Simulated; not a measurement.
# Sb4C3: one candidate of a structure search, part 3 of 3

Where does this trial cell of Sb4C3 go when cell and atoms are let free?

DFT PBE, scalar-relativistic, plane waves, PAW. Earlier steps stand in the parts before.

### 4 Relaxation on the finer mesh

The end of the coarse run is made exact in the group found at a tolerance of 0.06 Å and reduced to its primitive cell.

File input.yaml:

```yaml
crystal:
  lattice:
    - [3.4121001062, 0.0, 0.0]
    - [-1.7060500531, 2.9549653722, 0.0]
    - [0.0, 0.0, 12.8507691288]
  atoms:
    - { symbol: Sb, position: [0.3333333333, 0.6666666667, 0.3864531628] }
    - { symbol: Sb, position: [0.6666666667, 0.3333333333, 0.6135468372] }
    - { symbol: Sb, position: [0.6666666667, 0.3333333333, 0.8808965237] }
    - { symbol: Sb, position: [0.3333333333, 0.6666666667, 0.1191034763] }
    - { symbol: C, position: [0.0, 0.0, 0.1926405373] }
    - { symbol: C, position: [0.0, 0.0, 0.8073594627] }
    - { symbol: C, position: [0.0, 0.0, 0.5] }
basis:
  ecutwfc: 420
kpoints:
  mp_grid: { grid: [12, 12, 4] }
hamiltonian:
  xc: pbe
scf:
  occupations: { method: gaussian, width: 0.1 }
output:
  forces: true
  stress: true
  eigenvalues: true
  write_density: true
  write_potential: true
  elf: true
  volumetric_format: npy
relax:
  adjacent_minimum: "off"
  f_tol: 0.01
  max_steps: 80
  cell: { stress_tol: 0.05 }
```

The run is started by

```console
> dft run input.yaml --threads 1 --pin off --max-ram 2048MiB --backend cpu --events-out ev --progress --plain --runs-dir out
```

The log of the run:

```text
Warning: RAYON_NUM_THREADS=1 ignored (pool sized by the plan → 1); use --threads N
Engine: dft, x86_64-unknown-linux-gnu
Pseudopotentials: kind: paw
Pseudopotential: Sb, paw, valence charge 15, recommended cutoff 420 eV (normal), Sb.paw
Pseudopotential: C, paw, valence charge 4, recommended cutoff 420 eV (normal), C.paw
Functional definition: PBE
  parameter kappa = 0.804
  parameter beta = 0.06672455060314922
  exchange = pbe_x(kappa = kappa, mu = beta*pi^2/3)
  correlation = pbe_c(beta = beta)
Crystal: 7 atoms, lattice volume = 129.570 Å³
Basis set: ecut = 420 eV, 2551 PW (Γ), exchange–correlation on 48×48×180 points (8 copies of the dense FFT grid, shifted against one another)
Bands: 44, of which v1, the nominal top of the filled ones, is band 36 counted from 1 (35 counted from 0)
Symmetry: 12 space group operations
Space group: P-3m1 (ITA 164), of the structure as read, at distance tolerance 5.1e-5 Å
k-points: 69 of 576
Non-local potential: Sb, projectors of the file, l = 0: 2, l = 1: 2, l = 2: 2, l = 3: 2
Non-local potential: C, projectors of the file, l = 0: 2, l = 1: 2, l = 2: 1
PAW form: soft (Blöchl's): semilocal exchange-correlation on the pseudo side does not see the compensation charge
PAW one-centre angular grid: Sb, 590 points (default); XC on 64 Gauss nodes
PAW one-centre angular grid: C, 110 points (default); XC on 64 Gauss nodes
Initial density: superposition of atomic densities (neutral atoms: chi_scale 0, normalization atom), corrected by the library's trained network
Initial wavefunctions: pseudopotential atomic-orbital guess
Functional: x = pbe(κ = 0.804, μ = 0.2195149727645171), c = pbe(β = 0.06672455060314922)
SCF iter   1: F=—  HF=-26681.726882 eV  |F-HF|=—  |Δ(HF+E_count)|=         —  Δρ=4.35e-3  dr2=6.92e-2  ethr=1.77e-3  ⟨swp⟩=6.6  Hψ=12328  notcnv=0  defer=4
preconditioner: auto → Kerker (q_TF=auto, 2.474 Å⁻¹)  [metal: Δε(μ)=0.018 eV  Ē_g=8.724 eV  σ=0.100 eV  W_gap=0.10  n_scr=40 (ndim 8)  ℏωp=18.5 eV  f_vac=0.000  D(μ)=3.24/eV (n_scr^D=14)]
SCF iter   2: F=—  HF=-26681.719246 eV  |F-HF|=—  |Δ(HF+E_count)|=   7.64e-3  Δρ=1.87e-3  dr2=1.45e-2  ethr=9.61e-5  ⟨swp⟩=1.0  Hψ=3588  notcnv=0  defer=4
SCF iter   3: F=—  HF=-26681.718900 eV  |F-HF|=—  |Δ(HF+E_count)|=   3.46e-4  Δρ=8.80e-4  dr2=3.10e-3  ethr=2.01e-5  ⟨swp⟩=1.0  Hψ=2884  notcnv=0  defer=4
SCF iter   4: F=—  HF=-26681.718840 eV  |F-HF|=—  |Δ(HF+E_count)|=   6.04e-5  Δρ=2.26e-4  dr2=1.30e-4  ethr=4.31e-6  ⟨swp⟩=1.7  Hψ=3034  notcnv=0  defer=4
SCF iter   5: F=—  HF=-26681.718866 eV  |F-HF|=—  |Δ(HF+E_count)|=   2.62e-5  Δρ=9.60e-5  dr2=1.33e-5  ethr=1.81e-7  ⟨swp⟩=2.0  Hψ=3756  notcnv=0  defer=4
SCF iter   6: F=—  HF=-26681.718861 eV  |F-HF|=—  |Δ(HF+E_count)|=   4.68e-6  Δρ=3.15e-5  dr2=2.64e-6  ethr=1.85e-8  ⟨swp⟩=2.0  Hψ=3976  notcnv=0  defer=4
SCF iter   7: F=—  HF=-26681.718862 eV  |F-HF|=—  |Δ(HF+E_count)|=   1.47e-7  Δρ=1.07e-5  dr2=3.76e-7  ethr=3.66e-9  ⟨swp⟩=2.0  Hψ=3699  notcnv=0  defer=4
SCF iter   8: F=-26681.718862 eV  HF=-26681.718862 eV  |F-HF|=5.94e-8  |Δ(HF+E_count)|=   6.75e-8  Δρ=3.79e-6  dr2=8.44e-8  ethr=1.39e-10  ⟨swp⟩=13.0  Hψ=20382  notcnv=0
SCF 1 converged in 8 iterations: F = -26681.718862 eV  dr2 = 8.44e-8
relax step   1: F+E_penalty+E_count = -26681.71886163 eV  Δ(F+E_penalty+E_count) = +0.000e0 eV  max|allowed force component| = 8.632e-2 eV/Å  Δτ_max = 0.0000 Å  P = -0.001 GPa  Ω = 129.570 Å³  (8 SCF iters, dr2 threshold 1.00e-7 eV, accepted)
Crystal: 7 atoms, lattice volume = 130.331 Å³
Basis set: ecut = 420 eV, 2539 PW (Γ), exchange–correlation on 48×48×180 points (8 copies of the dense FFT grid, shifted against one another)
Initial density: handed on by an earlier stage of this run
Initial wavefunctions: those handed on with the density
iter 1 solved again at ethr=1.89e-4 eV; its pass at ethr=3.10e-3 eV (dr2=1.36e-1 eV) is discarded
SCF iter   1: F=—  HF=-26681.635211 eV  |F-HF|=—  |Δ(HF+E_count)|=         —  Δρ=1.24e-2  dr2=1.38e-1  ethr=1.89e-4  ⟨swp⟩=1.5  Hψ=15902  notcnv=0
preconditioner: auto → Kerker (q_TF=auto, 2.471 Å⁻¹)  [metal: Δε(μ)=0.027 eV  Ē_g=8.716 eV  σ=0.100 eV  W_gap=0.15  n_scr=40 (ndim 8)  ℏωp=18.4 eV  f_vac=0.006  D(μ)=2.55/eV (n_scr^D=6)]
SCF iter   2: F=—  HF=-26681.620852 eV  |F-HF|=—  |Δ(HF+E_count)|=   1.44e-2  Δρ=7.27e-3  dr2=5.42e-2  ethr=1.89e-4  ⟨swp⟩=1.3  Hψ=3059  notcnv=0
SCF iter   3: F=—  HF=-26681.615149 eV  |F-HF|=—  |Δ(HF+E_count)|=   5.70e-3  Δρ=1.44e-3  dr2=6.60e-3  ethr=7.53e-5  ⟨swp⟩=2.0  Hψ=4004  notcnv=0
SCF iter   4: F=—  HF=-26681.614850 eV  |F-HF|=—  |Δ(HF+E_count)|=   2.99e-4  Δρ=6.03e-4  dr2=1.57e-3  ethr=9.16e-6  ⟨swp⟩=1.5  Hψ=3085  notcnv=0
SCF iter   5: F=—  HF=-26681.614752 eV  |F-HF|=—  |Δ(HF+E_count)|=   9.80e-5  Δρ=1.69e-4  dr2=1.56e-4  ethr=2.18e-6  ⟨swp⟩=2.1  Hψ=3511  notcnv=0
SCF iter   6: F=—  HF=-26681.614772 eV  |F-HF|=—  |Δ(HF+E_count)|=   2.01e-5  Δρ=6.55e-5  dr2=9.17e-6  ethr=2.16e-7  ⟨swp⟩=2.2  Hψ=3748  notcnv=0
SCF iter   7: F=—  HF=-26681.614772 eV  |F-HF|=—  |Δ(HF+E_count)|=   9.08e-9  Δρ=2.26e-5  dr2=2.16e-6  ethr=1.27e-8  ⟨swp⟩=2.0  Hψ=4030  notcnv=0
SCF iter   8: F=-26681.614772 eV  HF=-26681.614772 eV  |F-HF|=1.61e-7  |Δ(HF+E_count)|=   3.03e-7  Δρ=8.37e-6  dr2=2.53e-7  ethr=9.72e-10  ⟨swp⟩=11.1  Hψ=21005  notcnv=0
SCF 2 converged in 8 iterations: F = -26681.614772 eV  dr2 = 2.53e-7
relax step   2: F+E_penalty+E_count = -26681.61477207 eV  Δ(F+E_penalty+E_count) = +1.041e-1 eV  max|allowed force component| = 1.036e0 eV/Å  Δτ_max = 0.1918 Å  P = +0.020 GPa  Ω = 130.331 Å³  energy of the carried Pulay correction = -6.991e-4 eV  (8 SCF iters, dr2 threshold 7.00e-7 eV, rejected (line search))
Crystal: 7 atoms, lattice volume = 130.663 Å³
iter 1 solved again at ethr=1.46e-4 eV; its pass at ethr=3.10e-3 eV (dr2=1.05e-1 eV) is discarded
SCF iter   1: F=—  HF=-26681.746423 eV  |F-HF|=—  |Δ(HF+E_count)|=         —  Δρ=1.10e-2  dr2=1.04e-1  ethr=1.46e-4  ⟨swp⟩=1.1  Hψ=16192  notcnv=0
preconditioner: auto → Kerker (q_TF=auto, 2.470 Å⁻¹)  [metal: Δε(μ)=0.019 eV  Ē_g=8.699 eV  σ=0.100 eV  W_gap=0.10  n_scr=40 (ndim 8)  ℏωp=18.4 eV  f_vac=0.000  D(μ)=2.73/eV (n_scr^D=8)]
SCF iter   2: F=—  HF=-26681.733061 eV  |F-HF|=—  |Δ(HF+E_count)|=   1.34e-2  Δρ=6.13e-3  dr2=3.70e-2  ethr=1.45e-4  ⟨swp⟩=1.0  Hψ=3036  notcnv=0
SCF iter   3: F=—  HF=-26681.728158 eV  |F-HF|=—  |Δ(HF+E_count)|=   4.90e-3  Δρ=9.32e-4  dr2=2.25e-3  ethr=5.14e-5  ⟨swp⟩=2.0  Hψ=3942  notcnv=0
SCF iter   4: F=—  HF=-26681.727966 eV  |F-HF|=—  |Δ(HF+E_count)|=   1.92e-4  Δρ=3.12e-4  dr2=5.12e-4  ethr=3.13e-6  ⟨swp⟩=2.0  Hψ=3784  notcnv=0
SCF iter   5: F=—  HF=-26681.727940 eV  |F-HF|=—  |Δ(HF+E_count)|=   2.66e-5  Δρ=1.42e-4  dr2=5.54e-5  ethr=7.11e-7  ⟨swp⟩=1.9  Hψ=3335  notcnv=0
SCF iter   6: F=—  HF=-26681.727949 eV  |F-HF|=—  |Δ(HF+E_count)|=   9.81e-6  Δρ=5.79e-5  dr2=1.38e-5  ethr=7.70e-8  ⟨swp⟩=2.0  Hψ=4113  notcnv=0
SCF iter   7: F=—  HF=-26681.727950 eV  |F-HF|=—  |Δ(HF+E_count)|=   3.18e-7  Δρ=1.51e-5  dr2=6.58e-7  ethr=1.92e-8  ⟨swp⟩=2.6  Hψ=4397  notcnv=0
SCF iter   8: F=—  HF=-26681.727950 eV  |F-HF|=—  |Δ(HF+E_count)|=   1.09e-7  Δρ=4.79e-6  dr2=8.87e-8  ethr=9.14e-10  ⟨swp⟩=2.0  Hψ=3954  notcnv=0
SCF iter   9: F=—  HF=-26681.727950 eV  |F-HF|=—  |Δ(HF+E_count)|=   5.96e-9  Δρ=2.28e-6  dr2=2.51e-8  ethr=1.23e-10  ⟨swp⟩=2.0  Hψ=3706  notcnv=0
SCF iter  10: F=—  HF=-26681.727950 eV  |F-HF|=—  |Δ(HF+E_count)|=  7.31e-10  Δρ=1.02e-6  dr2=4.95e-9  ethr=3.49e-11  ⟨swp⟩=2.0  Hψ=3512  notcnv=0
SCF iter  11: F=—  HF=-26681.727950 eV  |F-HF|=—  |Δ(HF+E_count)|=  2.26e-10  Δρ=2.53e-7  dr2=2.70e-10  ethr=6.88e-12  ⟨swp⟩=2.3  Hψ=3893  notcnv=0
SCF iter  12: F=-26681.727950 eV  HF=-26681.727950 eV  |F-HF|=2.55e-11  |Δ(HF+E_count)|=  3.64e-12  Δρ=8.25e-8  dr2=3.20e-11  ethr=1.00e-12  ⟨swp⟩=6.4  Hψ=13090  notcnv=0
the search or the solves at the SCF's close seem to have found levels that the self-consistency loop had missed (the run counts 1). By its estimate they hold under 1e-12 electrons; where the run keeps them, the occupations were computed again with them
SCF 3 converged in 12 iterations: F = -26681.727950 eV  dr2 = 3.20e-11
relax step   3: F+E_penalty+E_count = -26681.72794968 eV  Δ(F+E_penalty+E_count) = -9.088e-3 eV  max|allowed force component| = 1.636e-1 eV/Å  Δτ_max = 0.0317 Å  P = -0.365 GPa  Ω = 130.663 Å³  energy of the carried Pulay correction = -1.003e-3 eV  (12 SCF iters, accepted)
[... 12 lines left out ...]
relax step   4: F+E_penalty+E_count = -26681.72996223 eV  Δ(F+E_penalty+E_count) = -2.013e-3 eV  max|allowed force component| = 1.035e-1 eV/Å  Δτ_max = 0.0265 Å  P = -0.326 GPa  Ω = 130.869 Å³  energy of the carried Pulay correction = -1.191e-3 eV  (7 SCF iters, dr2 threshold 7.00e-7 eV, accepted)
[... 9 lines left out ...]
relax step   5: F+E_penalty+E_count = -26681.73094900 eV  Δ(F+E_penalty+E_count) = -9.868e-4 eV  max|allowed force component| = 5.167e-2 eV/Å  Δτ_max = 0.0039 Å  P = -0.301 GPa  Ω = 130.847 Å³  energy of the carried Pulay correction = -1.171e-3 eV  (5 SCF iters, dr2 threshold 6.69e-7 eV, accepted)
[... 9 lines left out ...]
relax step   6: F+E_penalty+E_count = -26681.73162944 eV  Δ(F+E_penalty+E_count) = -6.804e-4 eV  max|allowed force component| = 3.255e-3 eV/Å  Δτ_max = 0.0048 Å  P = -0.041 GPa  Ω = 130.682 Å³  energy of the carried Pulay correction = -1.021e-3 eV  (5 SCF iters, dr2 threshold 2.88e-7 eV, accepted)
[... 9 lines left out ...]
relax step   7: F+E_penalty+E_count = -26681.73171149 eV  Δ(F+E_penalty+E_count) = -8.205e-5 eV  max|allowed force component| = 8.247e-4 eV/Å  Δτ_max = 0.0005 Å  P = +0.002 GPa  Ω = 130.605 Å³  energy of the carried Pulay correction = -9.497e-4 eV  (5 SCF iters, dr2 threshold 7.10e-9 eV, accepted)
Initial wavefunctions: pseudopotential atomic-orbital guess (no wavefunctions were taken with the density)
iter 1 solved again at ethr=3.89e-7 eV; its pass at ethr=3.10e-3 eV (dr2=2.80e-4 eV) is discarded
SCF iter   1: F=—  HF=-26681.732770 eV  |F-HF|=—  |Δ(HF+E_count)|=         —  Δρ=3.85e-5  dr2=2.85e-7  ethr=3.89e-7  ⟨swp⟩=3.0  Hψ=19222  notcnv=0
eigensolver tolerance schedule: the retry pair's looser diagonalisation over-reported the residual by 981.58 of it (diagonalisation noise at 0.14 of the residual, at the tolerance the schedule requests for it); recorded, not acted on — ethr = c·dr2/N_el stays at c = 1.0e-1
preconditioner: auto → Kerker (q_TF=auto, 2.471 Å⁻¹)  [metal: Δε(μ)=0.043 eV  Ē_g=8.731 eV  σ=0.100 eV  W_gap=0.23  n_scr=40 (ndim 8)  ℏωp=18.4 eV  f_vac=0.001  D(μ)=2.72/eV (n_scr^D=8)]
SCF iter   2: F=—  HF=-26681.732789 eV  |F-HF|=—  |Δ(HF+E_count)|=   1.93e-5  Δρ=2.04e-5  dr2=6.68e-8  ethr=3.96e-10  ⟨swp⟩=2.9  Hψ=5928  notcnv=0
SCF iter   3: F=—  HF=-26681.732790 eV  |F-HF|=—  |Δ(HF+E_count)|=   5.08e-7  Δρ=2.58e-6  dr2=5.25e-9  ethr=9.28e-11  ⟨swp⟩=2.0  Hψ=4149  notcnv=0
SCF iter   4: F=—  HF=-26681.732790 eV  |F-HF|=—  |Δ(HF+E_count)|=   4.60e-9  Δρ=6.00e-7  dr2=6.27e-10  ethr=7.29e-12  ⟨swp⟩=2.0  Hψ=4091  notcnv=0
SCF iter   5: F=—  HF=-26681.732790 eV  |F-HF|=—  |Δ(HF+E_count)|=  1.75e-10  Δρ=2.15e-7  dr2=2.55e-10  ethr=1.00e-12  ⟨swp⟩=2.0  Hψ=3625  notcnv=0
SCF iter   6: F=-26681.732790 eV  HF=-26681.732790 eV  |F-HF|=1.46e-11  |Δ(HF+E_count)|=    0.00e0  Δρ=8.47e-8  dr2=1.79e-11  ethr=1.00e-12  ⟨swp⟩=5.2  Hψ=13676  notcnv=0
SCF 8 converged in 6 iterations: F = -26681.732790 eV  dr2 = 1.79e-11
relax step   8: F+E_penalty+E_count = -26681.73278951 eV  Δ(F+E_penalty+E_count) = -1.078e-3 eV  max|allowed force component| = 1.032e-3 eV/Å  Δτ_max = 0.0000 Å  P = +0.011 GPa  Ω = 130.605 Å³  stress off target by 2.03e-2 GPa  SCF on the basis re-selected at this cell (its energy is not comparable with the rows above)  (6 SCF iters)
basis re-selected at this cell: Δ(F+E_penalty+E_count) = -1.078e-3 eV, ΔP = +0.009 GPa vs the last step (what re-selecting the basis moved, of the pressure what is left beyond the Pulay correction that the steps carried, after the strain that the cell walked since its last selection, with what the two solves' SCF thresholds leave and, on support functions, any second-order correction that the steps lacked; it is no measure of the basis error at this ecutwfc). This SCF's stress stands 2.03e-2 GPa from its target on what of the cell is left free (relax.cell.stress_tol is 5.00e-2 GPa) and its largest allowed force component is 1.03e-3 eV/Å (relax.f_tol is 1.00e-2 eV/Å): within both
SCF converged after 6 iterations
Free energy (F): -26681.732790 eV
Harris-Foulkes:  -26681.732790 eV  (|F-HF|=1.46e-11)
Internal energy: -26681.719174 eV  (E = F + TS)
E sigma→0 (E₀):  -26681.725982 eV
Entropy (-TS):   -0.013615 eV (-1.945 meV/atom)
Fermi energy:    11.050053 eV
--- Per-component energies (eV) ---
  E_band       = -571.523395
  E_kinetic    = 1079.590863
  E_local      = -6296.543039  (includes V_loc(G=0)·N_el)
  E_nonlocal   = 1534.155654
  E_hartree    = 2834.815659
  E_xc         = -694.880507
  E_vxc        = -559.721045  (∫ρ·V_xc dr)
  E_paw        = -18599.161135  (= ΣΔE_a)
  E_vpaw       = -1998.637099  (= ΣTr[D̂ρ^β])
  E_aug_tail   = 0.000008  (compensation charges beyond the density's cutoff)
  E_ewald      = -6539.696676
  E_smearing   = -0.013615  (= −TS)
  E_closure    = 0.000000  (closes the sum)
  Σ components = -26681.732790   (vs F -26681.732790, Δ=0.00e0)
--- Forces (eV/Å), atoms counted from 1 ---
  atom   1  Sb     0.00000000    -0.00000000     0.00103218
  atom   2  Sb    -0.00000000     0.00000000    -0.00103218
  atom   3  Sb     0.00000000     0.00000000    -0.00019159
  atom   4  Sb    -0.00000000    -0.00000000     0.00019159
  atom   5  C      0.00000000     0.00000000    -0.00052892
  atom   6  C     -0.00000000    -0.00000000     0.00052892
  atom   7  C      0.00000000     0.00000000     0.00000000
  max |Σ_I F_I| component: 5.55e-17 eV/Å
--- Stress (GPa, compression-positive) ---
        0.005799      -0.000000       0.000000
       -0.000000       0.005799      -0.000000
        0.000000      -0.000000       0.020339
  P = ⅓ Tr σ = 0.0106 GPa (0.106 kbar)
--- Band table (eV; the first three rows and the last of 69) ---
  k-point 0: bands = ["-18.5447", "-18.5384", "-18.5267", "-18.5267", "-18.5243", "-18.5243", "-18.4953", "-18.4953", "-18.4834", "-18.4834", "-18.2354", "-18.2354", "-18.2333", "-18.2333", "-18.1899", "-18.1847", "-18.1479", "-18.1479", "-18.1412", "-18.1412", "-3.7597", "-3.4107", "-3.2516", "-0.1367", "2.9871", "4.9060", "5.8512", "9.4429", "9.8592", "9.8592", "9.8968", "9.8968", "10.0007", "10.0007", "10.4941", "12.5906", "12.8732", "13.2716", "14.3715", "14.3715", "14.9348", "15.6572", "15.6572", "16.1394"]
  k-point 1: bands = ["-18.5447", "-18.5384", "-18.5267", "-18.5267", "-18.5243", "-18.5243", "-18.4953", "-18.4953", "-18.4834", "-18.4834", "-18.2354", "-18.2354", "-18.2333", "-18.2333", "-18.1899", "-18.1847", "-18.1479", "-18.1479", "-18.1412", "-18.1412", "-3.7326", "-3.4983", "-3.1857", "-0.1596", "3.1786", "4.3882", "6.3710", "8.9717", "9.8580", "9.8580", "9.8984", "9.8984", "10.0001", "10.0001", "10.9336", "12.2815", "13.0200", "13.2794", "14.3716", "14.3716", "14.9627", "15.6446", "15.6446", "16.1197"]
  k-point 2: bands = ["-18.5447", "-18.5384", "-18.5267", "-18.5267", "-18.5243", "-18.5243", "-18.4953", "-18.4953", "-18.4834", "-18.4834", "-18.2354", "-18.2354", "-18.2333", "-18.2333", "-18.1899", "-18.1847", "-18.1479", "-18.1479", "-18.1412", "-18.1412", "-3.6843", "-3.5842", "-3.1426", "-0.1820", "3.6715", "3.7103", "6.8182", "8.5417", "9.8569", "9.8569", "9.8999", "9.8999", "9.9998", "9.9998", "11.3931", "11.9173", "13.0907", "13.2892", "14.3718", "14.3718", "14.9919", "15.6330", "15.6330", "16.0991"]
  k-point 68: bands = ["-18.5325", "-18.5210", "-18.5210", "-18.4978", "-18.4958", "-18.4947", "-18.4947", "-18.4907", "-18.4868", "-18.4868", "-18.2280", "-18.2216", "-18.1936", "-18.1936", "-18.1666", "-18.1638", "-18.1638", "-18.1525", "-18.1330", "-18.1330", "0.3776", "0.4275", "0.5910", "1.5835", "1.5835", "2.2743", "2.2743", "5.2908", "5.2908", "6.1014", "6.5746", "6.5746", "8.8005", "8.8044", "9.2177", "9.2177", "10.5958", "10.5958", "12.2389", "13.8669", "14.3223", "14.3223", "15.4831", "15.4831"]
--- Relaxed structure (7 steps of the walk, 6 accepted, 1 SCFs on fresh bases) ---
  F+E_penalty+E_count = -26681.73278951 eV   max|allowed force component| = 1.032e-3 eV/Å   (the final SCF, on the basis selected at the relaxed cell)
  cell:  # Å, volume = 130.6048 Å³
    - [3.4004064150267816, 4.761742646864683e-34, 5.033462919038795e-18]
    - [-1.7002032075133908, 2.944838338604764, -2.5167314595193984e-18]
    - [1.8957201687511998e-17, 1.3195637531303364e-33, 13.042685269236262]
  atoms:
    - { symbol: Sb, position: [0.33333333333333326, 0.6666666666666665, 0.38723115305753886] }
    - { symbol: Sb, position: [0.6666666666666666, 0.33333333333333326, 0.6127688469424611] }
    - { symbol: Sb, position: [0.6666666666666666, 0.33333333333333326, 0.8835140040062485] }
    - { symbol: Sb, position: [0.33333333333333326, 0.6666666666666665, 0.11648599599375144] }
    - { symbol: C, position: [-2.2915133214556615e-18, 1.630783531175678e-33, 0.1878944531829957] }
    - { symbol: C, position: [2.2915133214556623e-18, -2.1708137258965954e-33, 0.8121055468170042] }
    - { symbol: C, position: [0.0, 6.859004197317392e-34, 0.5] }
```

Wall time 3.2 min (1 thread of Intel Xeon Platinum 8375C at 2.90GHz (Ice Lake), shared host); peak memory 0.82 GiB.

Relaxation path:

```csv
step,energy from step 1 (eV/cell),largest force component (eV/Å),pressure (GPa),volume (Å³)
1,0.0000,0.0863,0.00,129.57
2,0.1041,1.0362,0.02,130.33
3,-0.0091,0.1636,-0.36,130.66
4,-0.0111,0.1035,-0.33,130.87
5,-0.0121,0.0517,-0.30,130.85
6,-0.0128,0.0033,-0.04,130.68
7,-0.0128,0.0008,0.00,130.60
8,-0.0139,0.0010,0.01,130.60
```

Step 1 is the start. Step 8 repeats the geometry before it on a plane-wave basis chosen anew for that cell, so its energy need not be comparable with the rows above. Step 2 was tried and not accepted.

|  | before | after | change |
| --- | --- | --- | --- |
| a (Å) | 3.412 | 3.400 | -0.3 % |
| b (Å) | 3.412 | 3.400 | -0.3 % |
| c (Å) | 12.851 | 13.043 | +1.5 % |
| volume (Å³/atom) | 18.51 | 18.66 | +0.8 % |
| shortest distance (Å) | 2.185 | 2.173 | -0.5 % |
| space group (0.01 Å) | P-3m1 | P-3m1 | same |

Forces and stress were held to the start's 12 operations: a distortion of lower symmetry was not tested.

Density in a lattice plane of the grid's cell (edges 3.40 and 13.04 Å, at 0.000 of the third edge), which holds C.

Values in e/Å³, 12 rows by 6 columns:
```
0.14 0.17 0.28 0.41 0.28 0.17
1.50 1.08 0.38 0.28 0.38 1.08
0.59 0.32 0.11 0.06 0.11 0.32
0.07 0.10 0.20 0.28 0.20 0.10
0.29 0.26 0.31 0.41 0.31 0.26
1.54 1.16 0.27 0.13 0.27 1.16
0.29 0.26 0.31 0.41 0.31 0.26
0.07 0.10 0.20 0.28 0.20 0.10
0.59 0.32 0.11 0.06 0.11 0.32
1.50 1.08 0.38 0.28 0.38 1.08
0.14 0.17 0.28 0.41 0.28 0.17
0.03 0.05 0.09 0.12 0.09 0.05
```
Columns run along the first of these edges and rows up along the second, over one cell in 6 and 12 even steps from the bottom left corner. Atoms in the plane (fractional): C at (1.00, 0.19), C at (0.00, 0.81), C at (0.00, 0.50).

ELF in the same plane.

Ten even steps from '0' (0.02) to '9' (0.86):
```
014541
344444
585258
196269
982028
212421
025552
233433
884248
085158
884248
233433
025552
212421
982028
196269
585258
344444
014541
001210
```
Columns run along the first of these edges and rows up along the second, over one cell in 6 and 20 even steps from the bottom left corner. Atoms in the plane (fractional): C at (1.00, 0.19), C at (0.00, 0.81), C at (0.00, 0.50).

Both are smooth fields of the valence electrons: close to the nuclei they are not physical.

Outside the cores ELF peaks at 0.86 beside C, off the lines to its neighbours, 0.7 Å from C; 0.85 in the shell around C, 0.7 Å from C; 0.67 beside Sb, off the lines to its neighbours, 1.3 Å from Sb.

### 5 Outcome

This closing draws on all 3 parts. Changes of volume or cell count from the first structure of part 1.

| quantity | value |
| --- | --- |
| symmetry at the end (tolerance 0.05 Å) | space group P-3m1 (No. 164) |
| conventional cell | a = 3.400 Å, b = 3.400 Å, c = 13.043 Å, α = 90.00°, β = 90.00°, γ = 120.00° |
| volume | 18.66 Å³/atom |
| energy over the elements | +1.29 eV/atom |
| gap on the mesh | none (metal) |

The space group P-3m1 (No. 164) is kept, and the volume per atom shrinks by 5.6 % from the first guess. With a positive formation energy it can't be a ground state. No finished test with a distortion of lower symmetry is shown, so the end may be a saddle point. The runs treat Sb without spin-orbit coupling. 
